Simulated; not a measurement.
# V3Pt: which structure is lowest

2 trial structures of V3Pt are relaxed, then compared.

Computed with an electronic-structure code (DFT PBE, scalar-relativistic, plane waves, PAW, unless a step's input says otherwise).

## 1. Starting point

The structure is cubic, space group Pm-3m (No. 221). Conventional cell: a = 3.918 Å, b = 3.918 Å, c = 3.918 Å, α = 90.00°, β = 90.00°, γ = 90.00°. Around V (site symmetry 4/mmm) lie 8 V at 2.77 Å and 4 Pt at 2.77 Å. Pt (site symmetry m-3m) is surrounded by 12 V at 2.77 Å.

As a file:

```xyz
4
Lattice="3.9180 0.0000 0.0000 0.0000 3.9180 0.0000 0.0000 0.0000 3.9180" Properties=species:S:1:pos:R:3 pbc="T T T"
V     0.0000    1.9590    1.9590
V     1.9590    0.0000    1.9590
V     1.9590    1.9590    0.0000
Pt    0.0000    0.0000    0.0000
```

This is candidate A: structure reported for this formula (Pm-3m, No. 221).

## 2. Probe: one point at the start (candidate A)

File input.yaml:

```yaml
crystal:
  lattice:
    - [3.918, 0.0, 0.0]
    - [0.0, 3.918, 0.0]
    - [0.0, 0.0, 3.918]
  atoms:
    - { symbol: V, position: [0.0, 0.5, 0.5], spin: 2.0 }
    - { symbol: V, position: [0.5, 0.0, 0.5], spin: 2.0 }
    - { symbol: V, position: [0.5, 0.5, 0.0], spin: 2.0 }
    - { symbol: Pt, position: [0.0, 0.0, 0.0] }
basis:
  ecutwfc: 420
kpoints:
  mp_grid: { grid: [6, 6, 6] }
hamiltonian:
  xc: pbe
scf:
  occupations: { method: gaussian, width: 0.1 }
  lower_state_search: "off"
output:
  forces: true
  stress: true
  eigenvalues: true
  populations: true
magnetization:
  spin_polarized: true
```

Launch:

```console
$ dft run input.yaml --threads 1 --pin off --max-ram 2560MiB --backend cpu --events-out ev --progress --plain --runs-dir out
```

What it wrote (excerpt; [...] marks lines left out):

```text
[...]
SCF converged after 19 iterations
Magnetization: -0.0000 μB (28.5000 up, 28.5000 down)
Absolute magnetization: 0.0000 μB (∫|ρ↑−ρ↓|, with the PAW one-centre terms)
Spin contamination: 0.0000 ħ² per cell (⟨S²⟩ above its minimum at these occupations)
Per-site moments (μB) at R_I (Å): [(-1.2758534587756251e-5, 1.1428083020841686), (-1.2758534587662895e-5, 1.1428083020841686), (-1.2758534587608075e-5, 1.1428083020841686), (-4.69430793715461e-8, 1.1428083020841686)]
Free energy (F): -21261.078019 eV
[...]
E sigma→0 (E₀):  -21261.060116 eV
Entropy (-TS):   -0.035807 eV (-8.952 meV/atom)
Fermi energy:    16.991764 eV
[...]
--- Forces (eV/Å), atoms counted from 1 ---
  atom   1  V      0.00000000    -0.00000000     0.00000000
  atom   2  V      0.00000000    -0.00000000    -0.00000000
  atom   3  V      0.00000000    -0.00000000     0.00000000
  atom   4  Pt    -0.00000000     0.00000000     0.00000000
[...]
--- Stress (GPa, compression-positive) ---
      -12.550432      -0.000000       0.000000
       -0.000000     -12.550432       0.000000
        0.000000       0.000000     -12.550432
  P = ⅓ Tr σ = -12.5504 GPa (-125.504 kbar)
--- Band table (eV; the first three rows and the last of 40) ---
[...]
--- Löwdin populations: 4 sites ---
  site symbol       q [e]    m [muB]
     0      V     12.7935    -0.0000
     1      V     12.7935    -0.0000
     2      V     12.7935    -0.0000
     3     Pt     17.9144     0.0000
  spilling = 0.012373 (of n_electrons = 57.000000)
```

It took 13 s on 1 thread of Arm Neoverse V1, shared host; peak memory 0.37 GiB.

Site by site:

```tsv
atom	Löwdin electrons
V1	12.79
V2	12.79
V3	12.79
Pt4	17.91
```

The Löwdin counts miss 0.70 of the 57 electrons, which the atomic orbitals do not span, so they are no charges.

From the probe: pressure -12.6 GPa, largest force 0.00 eV/Å, gap on this mesh none (metal). Stress or forces are large, so a loose relaxation on a coarse mesh comes first.

## 3. A loose first relaxation (candidate A)

File input.yaml:

```yaml
crystal:
  lattice:
    - [3.918, 0.0, 0.0]
    - [0.0, 3.918, 0.0]
    - [0.0, 0.0, 3.918]
  atoms:
    - { symbol: V, position: [0.0, 0.5, 0.5] }
    - { symbol: V, position: [0.5, 0.0, 0.5] }
    - { symbol: V, position: [0.5, 0.5, 0.0] }
    - { symbol: Pt, position: [0.0, 0.0, 0.0] }
basis:
  ecutwfc: 420
kpoints:
  mp_grid: { grid: [4, 4, 4] }
hamiltonian:
  xc: pbe
scf:
  occupations: { method: gaussian, width: 0.1 }
  lower_state_search: "off"
output:
  forces: true
  stress: true
  eigenvalues: true
relax:
  adjacent_minimum: "off"
  f_tol: 0.04
  max_steps: 70
  cell: { stress_tol: 0.4 }
```

Launch:

```console
$ dft run input.yaml --threads 1 --pin off --max-ram 2560MiB --backend cpu --events-out ev --progress --plain --runs-dir out
```

What it wrote:

```text
Warning: RAYON_NUM_THREADS=1 ignored (pool sized by the plan → 1); use --threads N
Engine: dft, aarch64-unknown-linux-gnu
Pseudopotentials: kind: paw
Pseudopotential: V, paw, valence charge 13, recommended cutoff 420 eV (normal), V.paw
Pseudopotential: Pt, paw, valence charge 18, recommended cutoff 420 eV (normal), Pt.paw
Functional definition: PBE
  parameter kappa = 0.804
  parameter beta = 0.06672455060314922
  exchange = pbe_x(kappa = kappa, mu = beta*pi^2/3)
  correlation = pbe_c(beta = beta)
Crystal: 4 atoms, lattice volume = 60.144 Å³
Basis set: ecut = 420 eV, 1189 PW (Γ), exchange–correlation on 54×54×54 points (8 copies of the dense FFT grid, shifted against one another)
Bands: 35, of which v1, the nominal top of the filled ones, is band 29 counted from 1 (28 counted from 0)
Symmetry: 48 space group operations
Space group: Pm-3m (ITA 221), of the structure as read, at distance tolerance 3.9e-5 Å
k-points: 10 of 64
Non-local potential: V, projectors of the file, l = 0: 3, l = 1: 2, l = 2: 3, l = 3: 1
Non-local potential: Pt, projectors of the file, l = 0: 3, l = 1: 2, l = 2: 2, l = 3: 1
PAW form: soft (Blöchl's): semilocal exchange-correlation on the pseudo side does not see the compensation charge
PAW one-centre angular grid: V, 590 points (default); XC on 64 Gauss nodes
PAW one-centre angular grid: Pt, 590 points (default); XC on 64 Gauss nodes
Initial density: superposition of atomic densities (neutral atoms: chi_scale 0, normalization atom), corrected by the library's trained network
Initial wavefunctions: pseudopotential atomic-orbital guess
Functional: x = pbe(κ = 0.804, μ = 0.2195149727645171), c = pbe(β = 0.06672455060314922)
SCF iter   1: F=—  HF=-21261.002195 eV  |F-HF|=—  |Δ(HF+E_count)|=         —  Δρ=4.54e-3  dr2=3.89e-3  ethr=1.77e-3  ⟨swp⟩=3.8  Hψ=1079  notcnv=0
preconditioner: auto → Kerker (q_TF=auto, 2.704 Å⁻¹)  [metal: Δε(μ)=0.072 eV  Ē_g=3.781 eV  σ=0.100 eV  W_gap=0.38  n_scr=18 (ndim 8)  ℏωp=23.9 eV  f_vac=0.000  D(μ)=5.61/eV (n_scr^D=80)]
SCF iter   2: F=—  HF=-21261.003108 eV  |F-HF|=—  |Δ(HF+E_count)|=   9.12e-4  Δρ=2.60e-3  dr2=1.40e-3  ethr=6.83e-6  ⟨swp⟩=2.0  Hψ=519  notcnv=0
SCF iter   3: F=—  HF=-21261.003269 eV  |F-HF|=—  |Δ(HF+E_count)|=   1.62e-4  Δρ=4.05e-4  dr2=6.21e-5  ethr=2.46e-6  ⟨swp⟩=2.2  Hψ=423  notcnv=0
SCF iter   4: F=—  HF=-21261.003153 eV  |F-HF|=—  |Δ(HF+E_count)|=   1.17e-4  Δρ=1.19e-4  dr2=7.63e-6  ethr=1.09e-7  ⟨swp⟩=2.9  Hψ=588  notcnv=0
SCF iter   5: F=—  HF=-21261.003152 eV  |F-HF|=—  |Δ(HF+E_count)|=   1.15e-7  Δρ=2.84e-5  dr2=6.56e-7  ethr=1.34e-8  ⟨swp⟩=2.4  Hψ=504  notcnv=0
SCF iter   6: F=-21261.003152 eV  HF=-21261.003152 eV  |F-HF|=1.67e-8  |Δ(HF+E_count)|=   8.67e-8  Δρ=9.23e-6  dr2=3.62e-8  ethr=1.75e-10  ⟨swp⟩=5.6  Hψ=1147  notcnv=0
SCF 1 converged in 6 iterations: F = -21261.003152 eV  dr2 = 3.62e-8
relax step   1: F+E_penalty+E_count = -21261.00315238 eV  Δ(F+E_penalty+E_count) = +0.000e0 eV  max|allowed force component| = 4.283e-29 eV/Å  Δτ_max = 0.0000 Å  P = -11.544 GPa  Ω = 60.144 Å³  (6 SCF iters, dr2 threshold 1.00e-7 eV, accepted)
Crystal: 4 atoms, lattice volume = 53.139 Å³
Basis set: ecut = 420 eV, 1021 PW (Γ), exchange–correlation on 54×54×54 points (8 copies of the dense FFT grid, shifted against one another)
Initial density: handed on by an earlier stage of this run
Initial wavefunctions: those handed on with the density
SCF iter   1: F=—  HF=-21261.238679 eV  |F-HF|=—  |Δ(HF+E_count)|=         —  Δρ=4.34e-2  dr2=2.10e0  ethr=3.10e-3  ⟨swp⟩=6.2  Hψ=1157  notcnv=0
preconditioner: auto → Resta (q_TF=auto, 2.760 Å⁻¹)  ε∞=39.0  [insulator: Δε(μ)=0.137 eV  Ē_g=4.132 eV  σ=0.100 eV  W_gap=0.56  n_scr=18 (ndim 8)  ℏωp=25.5 eV  f_vac=0.000  D(μ)=5.98/eV (n_scr^D=80)  ε∞_Penn≈39.0]
SCF iter   2: F=—  HF=-21261.051224 eV  |F-HF|=—  |Δ(HF+E_count)|=   1.87e-1  Δρ=1.77e-2  dr2=3.88e-1  ethr=3.10e-3  ⟨swp⟩=1.8  Hψ=464  notcnv=0  defer=1
preconditioner: auto → Kerker (q_TF=auto, 2.760 Å⁻¹)  [metal: Δε(μ)=0.084 eV  Ē_g=4.228 eV  σ=0.100 eV  W_gap=0.45  n_scr=18 (ndim 8)  ℏωp=25.5 eV  f_vac=0.000  D(μ)=5.66/eV (n_scr^D=80)]
SCF iter   3: F=—  HF=-21261.005066 eV  |F-HF|=—  |Δ(HF+E_count)|=   4.62e-2  Δρ=4.16e-3  dr2=1.80e-2  ethr=6.80e-4  ⟨swp⟩=2.0  Hψ=428  notcnv=0  defer=11
SCF iter   4: F=—  HF=-21261.001372 eV  |F-HF|=—  |Δ(HF+E_count)|=   3.69e-3  Δρ=1.09e-3  dr2=4.10e-4  ethr=3.15e-5  ⟨swp⟩=1.6  Hψ=514  notcnv=0  defer=11
SCF iter   5: F=—  HF=-21261.001321 eV  |F-HF|=—  |Δ(HF+E_count)|=   5.07e-5  Δρ=3.33e-4  dr2=5.42e-5  ethr=7.19e-7  ⟨swp⟩=2.0  Hψ=541  notcnv=0  defer=11
SCF iter   6: F=—  HF=-21261.001324 eV  |F-HF|=—  |Δ(HF+E_count)|=   2.71e-6  Δρ=8.38e-5  dr2=7.32e-6  ethr=9.50e-8  ⟨swp⟩=1.9  Hψ=364  notcnv=0  defer=11
SCF iter   7: F=—  HF=-21261.001322 eV  |F-HF|=—  |Δ(HF+E_count)|=   2.14e-6  Δρ=3.64e-5  dr2=6.91e-7  ethr=1.28e-8  ⟨swp⟩=2.0  Hψ=413  notcnv=0  defer=11
SCF iter   8: F=-21261.001322 eV  HF=-21261.001322 eV  |F-HF|=5.62e-9  |Δ(HF+E_count)|=   1.34e-7  Δρ=6.52e-6  dr2=1.64e-8  ethr=7.02e-10  ⟨swp⟩=6.9  Hψ=1286  notcnv=0
SCF 2 converged in 8 iterations: F = -21261.001322 eV  dr2 = 1.64e-8
relax step   2: F+E_penalty+E_count = -21261.00132154 eV  Δ(F+E_penalty+E_count) = +1.831e-3 eV  max|allowed force component| = 4.220e-29 eV/Å  Δτ_max = 0.0000 Å  P = +14.727 GPa  Ω = 53.139 Å³  energy of the carried Pulay correction = +3.532e-3 eV  (8 SCF iters, dr2 threshold 4.00e-7 eV, rejected (line search))
Crystal: 4 atoms, lattice volume = 56.851 Å³
Basis set: ecut = 420 eV, 1141 PW (Γ), exchange–correlation on 54×54×54 points (8 copies of the dense FFT grid, shifted against one another)
iter 1 solved again at ethr=8.53e-4 eV; its pass at ethr=3.10e-3 eV (dr2=4.86e-1 eV) is discarded
SCF iter   1: F=—  HF=-21261.215560 eV  |F-HF|=—  |Δ(HF+E_count)|=         —  Δρ=1.99e-2  dr2=4.90e-1  ethr=8.53e-4  ⟨swp⟩=1.0  Hψ=1559  notcnv=0
preconditioner: auto → Kerker (q_TF=auto, 2.729 Å⁻¹)  [metal: Δε(μ)=0.052 eV  Ē_g=4.159 eV  σ=0.100 eV  W_gap=0.27  n_scr=18 (ndim 8)  ℏωp=24.6 eV  f_vac=0.000  D(μ)=5.67/eV (n_scr^D=80)]
SCF iter   2: F=—  HF=-21261.158361 eV  |F-HF|=—  |Δ(HF+E_count)|=   5.72e-2  Δρ=8.22e-3  dr2=9.56e-2  ethr=8.53e-4  ⟨swp⟩=2.0  Hψ=487  notcnv=0
SCF iter   3: F=—  HF=-21261.144196 eV  |F-HF|=—  |Δ(HF+E_count)|=   1.42e-2  Δρ=2.16e-3  dr2=3.58e-3  ethr=1.68e-4  ⟨swp⟩=1.7  Hψ=433  notcnv=0
SCF iter   4: F=—  HF=-21261.143183 eV  |F-HF|=—  |Δ(HF+E_count)|=   1.01e-3  Δρ=6.01e-4  dr2=3.53e-4  ethr=6.27e-6  ⟨swp⟩=2.0  Hψ=596  notcnv=0  defer=1
SCF iter   5: F=—  HF=-21261.143103 eV  |F-HF|=—  |Δ(HF+E_count)|=   8.00e-5  Δρ=2.14e-4  dr2=3.86e-5  ethr=6.19e-7  ⟨swp⟩=2.2  Hψ=472  notcnv=0  defer=1
SCF iter   6: F=—  HF=-21261.143045 eV  |F-HF|=—  |Δ(HF+E_count)|=   5.87e-5  Δρ=7.37e-5  dr2=5.20e-6  ethr=6.77e-8  ⟨swp⟩=2.0  Hψ=457  notcnv=0  defer=1
SCF iter   7: F=—  HF=-21261.143052 eV  |F-HF|=—  |Δ(HF+E_count)|=   7.64e-6  Δρ=1.45e-5  dr2=1.24e-7  ethr=9.13e-9  ⟨swp⟩=1.9  Hψ=425  notcnv=0  defer=1
SCF iter   8: F=—  HF=-21261.143052 eV  |F-HF|=—  |Δ(HF+E_count)|=   2.38e-8  Δρ=2.99e-6  dr2=3.63e-9  ethr=2.17e-10  ⟨swp⟩=2.0  Hψ=452  notcnv=0  defer=1
SCF iter   9: F=-21261.143052 eV  HF=-21261.143052 eV  |F-HF|=5.64e-10  |Δ(HF+E_count)|=  5.57e-10  Δρ=1.06e-6  dr2=7.37e-10  ethr=4.49e-12  ⟨swp⟩=5.3  Hψ=1100  notcnv=0
SCF 3 converged in 9 iterations: F = -21261.143052 eV  dr2 = 7.37e-10
relax step   3: F+E_penalty+E_count = -21261.14305230 eV  Δ(F+E_penalty+E_count) = -1.399e-1 eV  max|allowed force component| = 1.063e-29 eV/Å  Δτ_max = 0.0000 Å  P = -1.372 GPa  Ω = 56.851 Å³  energy of the carried Pulay correction = +1.607e-3 eV  (9 SCF iters, accepted)
Crystal: 4 atoms, lattice volume = 56.434 Å³
iter 1 solved again at ethr=1.04e-5 eV; its pass at ethr=3.10e-3 eV (dr2=5.95e-3 eV) is discarded
SCF iter   1: F=—  HF=-21261.145729 eV  |F-HF|=—  |Δ(HF+E_count)|=         —  Δρ=2.21e-3  dr2=5.96e-3  ethr=1.04e-5  ⟨swp⟩=1.0  Hψ=1254  notcnv=0
preconditioner: auto → Kerker (q_TF=auto, 2.733 Å⁻¹)  [metal: Δε(μ)=0.087 eV  Ē_g=4.043 eV  σ=0.100 eV  W_gap=0.46  n_scr=18 (ndim 8)  ℏωp=24.7 eV  f_vac=0.000  D(μ)=5.06/eV (n_scr^D=80)]
SCF iter   2: F=—  HF=-21261.145107 eV  |F-HF|=—  |Δ(HF+E_count)|=   6.21e-4  Δρ=9.57e-4  dr2=1.27e-3  ethr=1.04e-5  ⟨swp⟩=1.7  Hψ=361  notcnv=0
SCF iter   3: F=—  HF=-21261.144925 eV  |F-HF|=—  |Δ(HF+E_count)|=   1.83e-4  Δρ=2.22e-4  dr2=3.98e-5  ethr=2.22e-6  ⟨swp⟩=1.9  Hψ=421  notcnv=0
SCF iter   4: F=—  HF=-21261.144849 eV  |F-HF|=—  |Δ(HF+E_count)|=   7.56e-5  Δρ=7.63e-5  dr2=3.60e-6  ethr=6.99e-8  ⟨swp⟩=2.0  Hψ=577  notcnv=0
SCF iter   5: F=—  HF=-21261.144848 eV  |F-HF|=—  |Δ(HF+E_count)|=   8.97e-7  Δρ=2.47e-5  dr2=4.77e-7  ethr=6.31e-9  ⟨swp⟩=2.8  Hψ=585  notcnv=0
SCF iter   6: F=-21261.144848 eV  HF=-21261.144848 eV  |F-HF|=3.23e-8  |Δ(HF+E_count)|=   9.45e-8  Δρ=7.83e-6  dr2=4.45e-8  ethr=7.02e-10  ⟨swp⟩=4.3  Hψ=1022  notcnv=0
SCF 4 converged in 6 iterations: F = -21261.144848 eV  dr2 = 4.45e-8
relax step   4: F+E_penalty+E_count = -21261.14484807 eV  Δ(F+E_penalty+E_count) = -1.796e-3 eV  max|allowed force component| = 1.045e-29 eV/Å  Δτ_max = 0.0000 Å  P = +0.162 GPa  Ω = 56.434 Å³  energy of the carried Pulay correction = +1.817e-3 eV  (6 SCF iters, dr2 threshold 4.00e-7 eV, accepted)
Initial wavefunctions: pseudopotential atomic-orbital guess (no wavefunctions were taken with the density)
iter 1 solved again at ethr=5.18e-8 eV; its pass at ethr=3.10e-3 eV (dr2=2.95e-5 eV) is discarded
SCF iter   1: F=—  HF=-21261.143252 eV  |F-HF|=—  |Δ(HF+E_count)|=         —  Δρ=1.44e-4  dr2=1.73e-6  ethr=5.18e-8  ⟨swp⟩=3.0  Hψ=1968  notcnv=0
preconditioner: auto → Kerker (q_TF=auto, 2.733 Å⁻¹)  [metal: Δε(μ)=0.084 eV  Ē_g=4.056 eV  σ=0.100 eV  W_gap=0.44  n_scr=18 (ndim 8)  ℏωp=24.7 eV  f_vac=0.000  D(μ)=5.09/eV (n_scr^D=80)]
SCF iter   2: F=—  HF=-21261.143198 eV  |F-HF|=—  |Δ(HF+E_count)|=   5.40e-5  Δρ=7.73e-5  dr2=6.32e-7  ethr=3.03e-9  ⟨swp⟩=2.0  Hψ=624  notcnv=0
SCF iter   3: F=—  HF=-21261.143198 eV  |F-HF|=—  |Δ(HF+E_count)|=   3.93e-7  Δρ=1.20e-5  dr2=1.29e-8  ethr=1.11e-9  ⟨swp⟩=2.0  Hψ=609  notcnv=0
iter 4 did not close the SCF: its close was put off for the readings that it lacked (scf_convergence_deferred on its scf_iter line)
SCF iter   4: F=-21261.143198 eV  HF=-21261.143198 eV  |F-HF|=1.13e-9  |Δ(HF+E_count)|=   9.67e-9  Δρ=2.27e-6  dr2=1.16e-9  ethr=2.26e-11  ⟨swp⟩=2.0  Hψ=632  notcnv=0
iter 5 did not close the SCF: its close was put off for the readings that it lacked (scf_convergence_deferred on its scf_iter line)
SCF iter   5: F=-21261.143198 eV  HF=-21261.143198 eV  |F-HF|=1.46e-10  |Δ(HF+E_count)|=   1.61e-9  Δρ=7.82e-7  dr2=2.78e-10  ethr=2.03e-12  ⟨swp⟩=2.0  Hψ=622  notcnv=0
SCF iter   6: F=-21261.143198 eV  HF=-21261.143198 eV  |F-HF|=0.00e0  |Δ(HF+E_count)|=  7.28e-12  Δρ=1.20e-7  dr2=6.10e-12  ethr=1.00e-12  ⟨swp⟩=2.0  Hψ=914  notcnv=0
SCF 5 converged in 6 iterations: F = -21261.143198 eV  dr2 = 6.10e-12
relax step   5: F+E_penalty+E_count = -21261.14319836 eV  Δ(F+E_penalty+E_count) = +1.650e-3 eV  max|allowed force component| = 1.091e-29 eV/Å  Δτ_max = 0.0000 Å  P = +0.167 GPa  Ω = 56.434 Å³  stress off target by 1.67e-1 GPa  SCF on the basis re-selected at this cell (its energy is not comparable with the rows above)  (6 SCF iters)
basis re-selected at this cell: Δ(F+E_penalty+E_count) = +1.650e-3 eV, ΔP = +0.005 GPa vs the last step (what re-selecting the basis moved, of the pressure what is left beyond the Pulay correction that the steps carried, after the strain that the cell walked since its last selection, with what the two solves' SCF thresholds leave and, on support functions, any second-order correction that the steps lacked; it is no measure of the basis error at this ecutwfc). This SCF's stress stands 1.67e-1 GPa from its target on what of the cell is left free (relax.cell.stress_tol is 4.00e-1 GPa) and its largest allowed force component is 1.09e-29 eV/Å (relax.f_tol is 4.00e-2 eV/Å): within both
SCF converged after 6 iterations
Free energy (F): -21261.143198 eV
Harris-Foulkes:  -21261.143198 eV  (|F-HF|=0.00e0)
Internal energy: -21261.117763 eV  (E = F + TS)
E sigma→0 (E₀):  -21261.130481 eV
Entropy (-TS):   -0.025435 eV (-6.359 meV/atom)
Fermi energy:    18.310561 eV
--- Per-component energies (eV) ---
  E_band       = -605.323280
  E_kinetic    = 1644.520728
  E_local      = -4272.061123  (includes V_loc(G=0)·N_el)
  E_nonlocal   = 58.997469
  E_hartree    = 1821.492999
  E_xc         = -654.162902
  E_vxc        = -800.307159  (∫ρ·V_xc dr)
  E_paw        = -12790.340786  (= ΣΔE_a)
  E_vpaw       = -879.460183  (= ΣTr[D̂ρ^β])
  E_aug_tail   = 0.000938  (compensation charges beyond the density's cutoff)
  E_ewald      = -7069.565086
  E_smearing   = -0.025435  (= −TS)
  E_closure    = -0.000000  (closes the sum)
  Σ components = -21261.143198   (vs F -21261.143198, Δ=0.00e0)
--- Forces (eV/Å), atoms counted from 1 ---
  atom   1  V     -0.00000000    -0.00000000    -0.00000000
  atom   2  V      0.00000000     0.00000000     0.00000000
  atom   3  V     -0.00000000     0.00000000     0.00000000
  atom   4  Pt    -0.00000000     0.00000000     0.00000000
  max |Σ_I F_I| component: 1.68e-29 eV/Å
--- Stress (GPa, compression-positive) ---
        0.167014       0.000000      -0.000000
        0.000000       0.167014      -0.000000
       -0.000000      -0.000000       0.167014
  P = ⅓ Tr σ = 0.1670 GPa (1.670 kbar)
--- Band table (eV; the first three rows and the last of 10) ---
  k-point 0: bands = ["-80.5404", "-45.7586", "-45.6067", "-45.6067", "-34.7307", "-34.7307", "-34.7307", "-19.7683", "-19.7683", "-19.7683", "-19.5066", "-19.5066", "-19.5066", "-19.2233", "-19.2233", "-19.2233", "10.2622", "12.7984", "12.7984", "13.6972", "13.6972", "13.6972", "14.7166", "17.6465", "17.6465", "17.6465", "19.1276", "19.1276", "20.8031", "20.8031", "20.8031", "20.9174", "20.9174", "21.1829", "21.2441"]
  k-point 1: bands = ["-80.5404", "-45.7396", "-45.6261", "-45.6065", "-34.7310", "-34.7302", "-34.7302", "-19.7292", "-19.7292", "-19.7101", "-19.5221", "-19.5221", "-19.5127", "-19.2996", "-19.2512", "-19.2512", "11.0032", "13.1303", "13.2583", "13.8898", "14.0228", "14.0228", "15.0852", "17.3071", "17.7357", "17.7357", "18.0851", "18.8743", "18.8743", "19.2726", "19.5153", "20.3395", "20.5454", "20.5771", "20.5771"]
  k-point 2: bands = ["-80.5404", "-45.7088", "-45.6573", "-45.6062", "-34.7314", "-34.7298", "-34.7298", "-19.6748", "-19.6748", "-19.6147", "-19.5513", "-19.5513", "-19.5189", "-19.4130", "-19.2805", "-19.2805", "12.1507", "13.5110", "13.8541", "14.1228", "14.4920", "14.4920", "15.6675", "15.9933", "16.9313", "17.1153", "17.1153", "18.7789", "18.9041", "18.9041", "19.5148", "19.6194", "19.6194", "19.6390", "19.7614"]
  k-point 9: bands = ["-80.5403", "-45.6562", "-45.6562", "-45.6562", "-34.7352", "-34.7352", "-34.7352", "-19.8578", "-19.7792", "-19.7792", "-19.7792", "-19.3341", "-19.3341", "-19.3341", "-19.1821", "-19.1821", "13.1319", "13.1319", "13.1319", "13.4298", "15.1551", "15.1551", "17.4353", "17.4353", "17.4353", "18.2780", "18.2780", "18.2780", "18.6001", "18.6001", "18.6001", "19.1106", "20.6967", "20.6967", "20.7098"]
--- Relaxed structure (4 steps of the walk, 3 accepted, 1 SCFs on fresh bases) ---
  F+E_penalty+E_count = -21261.14319836 eV   max|allowed force component| = 1.091e-29 eV/Å   (the final SCF, on the basis selected at the relaxed cell)
  cell:  # Å, volume = 56.4343 Å³
    - [3.8357264107922915, -4.433651226141449e-34, 3.851859888774472e-34]
    - [-4.433651226141449e-34, 3.8357264107922915, 0.0]
    - [1.2839532962581572e-34, 0.0, 3.8357264107922915]
  atoms:
    - { symbol: V, position: [9.098091073153834e-48, 0.5, 0.5] }
    - { symbol: V, position: [0.5, 1.5608945906938423e-48, 0.5] }
    - { symbol: V, position: [0.5, 0.5, -3.838090123692393e-48] }
    - { symbol: Pt, position: [9.57592883030479e-48, 2.0374316660222963e-48, 9.197548663757795e-48] }
```

It took 8.4 s on 1 thread of Arm Neoverse V1, shared host; peak memory 0.33 GiB.

Relaxation path:

```
step  E - E(step 1) (eV/cell)  largest force component (eV/Å)  pressure (GPa)  volume (Å³)
   1                   0.0000                          0.0000          -11.54        60.14
   2                   0.0018                          0.0000           14.73        53.14
   3                  -0.1399                          0.0000           -1.37        56.85
   4                  -0.1417                          0.0000            0.16        56.43
   5                  -0.1400                          0.0000            0.17        56.43
```

Step 1 is the start. Step 5 repeats the geometry before it on a plane-wave basis chosen anew for that cell, so its energy need not be comparable with the rows above. Step 2 was tried and not accepted.

|  | before | after | change |
| --- | --- | --- | --- |
| a (Å) | 3.918 | 3.836 | -2.1 % |
| b (Å) | 3.918 | 3.836 | -2.1 % |
| c (Å) | 3.918 | 3.836 | -2.1 % |
| volume (Å³/atom) | 15.04 | 14.11 | -6.2 % |
| shortest distance (Å) | 2.770 | 2.712 | -2.1 % |
| space group (0.01 Å) | Pm-3m | Pm-3m | same |

Forces and stress were held to the start's 48 operations: a distortion of lower symmetry was not tested.

(Part 1 of 3 ends here.)
